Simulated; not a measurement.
# Lu: stress in a strained cell

Aim: deform Lu (equal xx and yy strain of +2 %) and compute stress, forces and field gradients with LAPW, PAW and all-electron datasets made for the crystal.

Method: DFT PBEsol, scalar-relativistic.

### Step 1. The system as given

Symmetry: P6_3/mmc, No. 194, hexagonal system. The conventional cell has a = 3.510 Å, b = 3.510 Å, c = 5.567 Å, α = 90.00°, β = 90.00°, γ = 120.00°. Lu (site symmetry -6m2) is surrounded by 12 Lu at 3.44 to 3.51 Å.

Structure file:

```
CELL_PARAMETERS angstrom
3.50990 0.00000 0.00000
-1.75495 3.03966 0.00000
0.00000 0.00000 5.56660
ATOMIC_POSITIONS crystal
Lu 0.33333 0.66667 0.25000
Lu 0.66667 0.33333 0.75000
```

Atoms are numbered in the order of the input: Lu1, Lu2.

### Step 2. After the deformation

Space group P6_3/mmc before, P6_3/mmc after.

### Step 3. LAPW, all electrons

Input file input.yaml:

```yaml
crystal:
  lattice:
    - [3.5800968672, 0.0, 0.0]
    - [-1.7900484336, 3.1004548351, 0.0]
    - [0.0, 0.0, 5.5666]
  atoms:
    - { symbol: Lu, position: [0.3333333333, 0.6666666667, 0.25] }
    - { symbol: Lu, position: [0.6666666667, 0.3333333333, 0.75] }
kpoints:
  mp_grid: { grid: [13, 13, 8] }
  band_path:
    path:
      - [0.0, 0.0, 0.0]
      - [0.5, 0.0, 0.0]
      - [0.3333333333, 0.3333333333, 0.0]
      - [0.0, 0.0, 0.0]
      - [0.0, 0.0, 0.5]
      - [0.5, 0.0, 0.5]
      - [0.3333333333, 0.3333333333, 0.5]
      - [0.0, 0.0, 0.5]
      - [0.5, 0.0, 0.5]
    npoints: 5
scf:
  occupations: { method: fermi_dirac, width: 0.03 }
hamiltonian:
  xc: pbesol
  pseudopotentials: { kind: all_electron, lapw: { basis_error: 0.0005 } }
output:
  forces: true
  stress: true
  eigenvalues: true
```

On the command line:

```
$ dft run input.yaml --threads 1 --pin off --max-ram 3072MiB --backend cpu --events-out ev --progress --plain --runs-dir out
```

Output, shortened:

```text
LAPW: plane waves up to 6.917 Å⁻¹, error target 5.0e-4 eV per atom; small_component_spin mean_spin; Lu in spheres of 1.733 Å, 35 of its electrons in bands, Dirac shells []
[...]
Pseudopotentials: kind: all_electron
Pseudopotential: Lu, LAPW, valence charge 35, Koelling and Harmon's equation, gaussian nucleus
Functional definition: PBEsol
[...]
Crystal: 2 atoms, lattice volume = 61.789 Å³
Basis set: ecut = 182.30592394861108 eV, 313 PW (Γ), exchange–correlation at level 2
Bands: 42, of which v1, the nominal top of the filled ones, is band 35 counted from 1 (34 counted from 0)
Symmetry: 24 space group operations
Space group: P63/mmc (ITA 194), of the structure as read, at distance tolerance 4.0e-5 Å
k-points: 105 of 1352
[...]
SCF iter   1: F=—  HF=-792244.304443 eV  |F-HF|=—  |Δ(HF+E_count)|=         —  Δρ=1.21e-2  dr2=9.60e-2  ethr=1.37e-4  ⟨swp⟩=2.9  Hψ=27854  notcnv=0
[...]
SCF iter   9: F=-792244.168167 eV  HF=-792244.168167 eV  |F-HF|=6.05e-9  |Δ(HF+E_count)|=   1.94e-8  Δρ=4.46e-6  dr2=1.78e-8  ethr=3.09e-10  ⟨swp⟩=2.0  Hψ=13646  notcnv=0
[...]
NSCF: frozen V_eff on 41 k-points
SCF converged after 9 iterations
Free energy (F): -792244.168167 eV
[...]
E sigma→0 (E₀):  -792244.162552 eV
Entropy (-TS):   -0.011231 eV (-5.615 meV/atom)
Fermi energy:    13.890441 eV
[...]
--- Forces (eV/Å), atoms counted from 1 ---
  atom   1  Lu    -0.00000000     0.00000000     0.00000000
  atom   2  Lu    -0.00000000    -0.00000000     0.00000000
[...]
--- Stress (GPa, compression-positive) ---
       -4.836652       0.000000       0.000000
        0.000000      -4.836652      -0.000000
        0.000000      -0.000000      -4.799550
  P = ⅓ Tr σ = -4.8243 GPa (-48.243 kbar)
--- Band table (eV; the first three rows and the last of 105) ---
[...]
```

Wall time 80 s (1 thread of Arm Neoverse N1, shared host); peak memory 0.52 GiB.

Read from it: pressure -4.82 GPa; no gap.

### Step 4. Frozen-core PAW

Input file input.yaml:

```yaml
crystal:
  lattice:
    - [3.5800968672, 0.0, 0.0]
    - [-1.7900484336, 3.1004548351, 0.0]
    - [0.0, 0.0, 5.5666]
  atoms:
    - { symbol: Lu, position: [0.3333333333, 0.6666666667, 0.25] }
    - { symbol: Lu, position: [0.6666666667, 0.3333333333, 0.75] }
kpoints:
  mp_grid: { grid: [13, 13, 8] }
scf:
  occupations: { method: fermi_dirac, width: 0.03 }
hamiltonian:
  xc: pbesol
  pseudopotentials: { kind: paw }
output:
  forces: true
  stress: true
  eigenvalues: true
  efg: { contact_densities: true }
```

On the command line:

```
$ dft run input.yaml --threads 1 --pin off --max-ram 3072MiB --backend cpu --events-out ev --progress --plain --runs-dir out
```

Output, shortened:

```text
band count auto-derived: 31 (N_el = 50.0; filled up to band 25; 30 by the electrons, moments and atoms)
Lu: output.efg is read without spin–orbit coupling, which moves field gradients at and beside such atoms by some per cent and up to a factor of two; PAW files take it under magnetization.noncollinear and magnetization.spin_orbit
[...]
Pseudopotentials: kind: paw
Pseudopotential: Lu, paw, valence charge 25, recommended cutoff 420 eV (normal)
[... 1 set-up line as earlier in the session ...]
[...]
Crystal: 2 atoms, lattice volume = 61.789 Å³
Basis set: ecut = 420 eV, 1177 PW (Γ), exchange–correlation on 48×48×80 points (8 copies of the dense FFT grid, shifted against one another)
Bands: 31, of which v1, the nominal top of the filled ones, is band 25 counted from 1 (24 counted from 0)
[... 2 set-up lines as earlier in the session ...]
[...]
SCF converged after 9 iterations
Free energy (F): -29222.859881 eV
[...]
E sigma→0 (E₀):  -29222.854266 eV
Entropy (-TS):   -0.011230 eV (-5.615 meV/atom)
Fermi energy:    12.686298 eV
[...]
--- Forces (eV/Å), atoms counted from 1 ---
  atom   1  Lu    -0.00000000     0.00000000     0.00000000
  atom   2  Lu     0.00000000    -0.00000000    -0.00000000
[...]
--- Stress (GPa, compression-positive) ---
       -4.847900       0.000000       0.000000
        0.000000      -4.847900      -0.000000
        0.000000      -0.000000      -4.810254
  P = ⅓ Tr σ = -4.8354 GPa (-48.354 kbar)
--- PAW observables at the nuclei: V_zz in 10²¹ V/m², potentials from the cell's mean, atoms counted from 1 ---
  atom   1  Lu V_zz =    +5.795111   η = 0.0000   by run symmetry: allowed
            electrostatic potential = -13868.106690 V   contact ρ = 6956123.576673 e/Å³
  atom   2  Lu V_zz =    +5.795111   η = 0.0000   by run symmetry: allowed
            electrostatic potential = -13868.106690 V   contact ρ = 6956123.576673 e/Å³
--- Band table (eV; the first three rows and the last of 105) ---
[...]
```

It took 26 s on 1 thread of Arm Neoverse N1, shared host; peak memory 0.47 GiB.

Read from it: pressure -4.84 GPa; no gap; Vzz Lu1 5.80 (η = 0.00) (10²¹ V/m²).

### Step 5. Datasets made for this crystal

Changes to input.yaml since step 4:

```diff
@@ -14,3 +14,3 @@
   xc: pbesol
-  pseudopotentials: { kind: paw }
+  pseudopotentials: { kind: all_electron, datasets: crystal }
 output:
```

On the command line:

```
$ dft run input.yaml --threads 1 --pin off --max-ram 3072MiB --backend cpu --events-out ev --progress --plain --runs-dir out
```

Output, shortened:

```text
[...]
band count auto-derived: 35 (N_el = 50.0; filled up to band 25; 30 by the electrons, moments and atoms)
Lu: output.efg is read without spin–orbit coupling, which moves field gradients at and beside such atoms by some per cent and up to a factor of two; PAW files take it under magnetization.noncollinear and magnetization.spin_orbit
[...]
[... 1 set-up line as earlier in the session ...]
Pseudopotential: Lu, paw, valence charge 25, recommended cutoff 340 eV (normal), Koelling and Harmon's equation, gaussian nucleus
[... 1 set-up line as earlier in the session ...]
[...]
Crystal: 2 atoms, lattice volume = 61.789 Å³
Basis set: ecut = 340 eV, 881 PW (Γ), exchange–correlation on 48×48×72 points (8 copies of the dense FFT grid, shifted against one another)
Bands: 35, of which v1, the nominal top of the filled ones, is band 25 counted from 1 (24 counted from 0)
[... 1 set-up line as earlier in the session ...]
[...]
Fermi energy:    13.890391 eV
[...]
  The terms above E_closure are by the made datasets' own strengths, without shells solved beside the bands.
--- Forces (eV/Å), atoms counted from 1 ---
  atom   1  Lu     0.00000000     0.00000000     0.00000000
  atom   2  Lu    -0.00000000    -0.00000000     0.00000000
[...]
--- Stress (GPa, compression-positive) ---
       -4.837223       0.000000       0.000000
        0.000000      -4.837223      -0.000000
        0.000000      -0.000000      -4.800651
  P = ⅓ Tr σ = -4.8250 GPa (-48.250 kbar)
--- PAW observables at the nuclei: V_zz in 10²¹ V/m², potentials from the cell's mean, atoms counted from 1 ---
  atom   1  Lu V_zz =    +5.887032   η = 0.0000   by run symmetry: allowed
            electrostatic potential = -13865.431570 V   contact ρ = 6953002.303748 e/Å³
  atom   2  Lu V_zz =    +5.887032   η = 0.0000   by run symmetry: allowed
            electrostatic potential = -13865.431570 V   contact ρ = 6953002.303748 e/Å³
--- Band table (eV; the first three rows and the last of 105) ---
[...]
```

Run time: 53 s. Hardware: 1 thread of Arm Neoverse N1, shared host; peak memory 0.82 GiB.

This run gives: pressure -4.83 GPa; no gap; Vzz Lu1 5.89 (η = 0.00) (10²¹ V/m²).

### Step 6. Side by side

Stress (GPa, compression positive):

```
          method     xx     yy     zz    yz    xz    xy
            LAPW  -4.84  -4.84  -4.80  0.00  0.00  0.00
             PAW  -4.85  -4.85  -4.81  0.00  0.00  0.00
crystal datasets  -4.84  -4.84  -4.80  0.00  0.00  0.00
```

| method | pressure (GPa) | Vzz Lu1 (10²¹ V/m²) | SCF cycles, all passes |
| --- | --- | --- | --- |
| LAPW | -4.82 | – | 9 |
| PAW | -4.84 | 5.80 | 9 |
| crystal datasets | -4.83 | 5.89 | 9 |

### Step 7. What came out

```
                                 quantity                                              value
                                 pressure  LAPW -4.82, PAW -4.84, crystal datasets -4.83 GPa
largest shear or deviatoric stress (LAPW)                                           0.02 GPa
```

What this shows: The largest part of the stress beyond the pressure is 0.02 GPa in size, in the zz component; the atoms are carried along and not relaxed. No run of the undeformed cell stands beside it, so the pressure holds what the given cell had before the change. PAW: stress within 0.01 GPa of LAPW. Crystal datasets: stress within 0.01 GPa of LAPW. Spin-orbit coupling is left out, though the cell holds Lu; in elements this heavy it can shift bands and gaps by tenths of an eV.
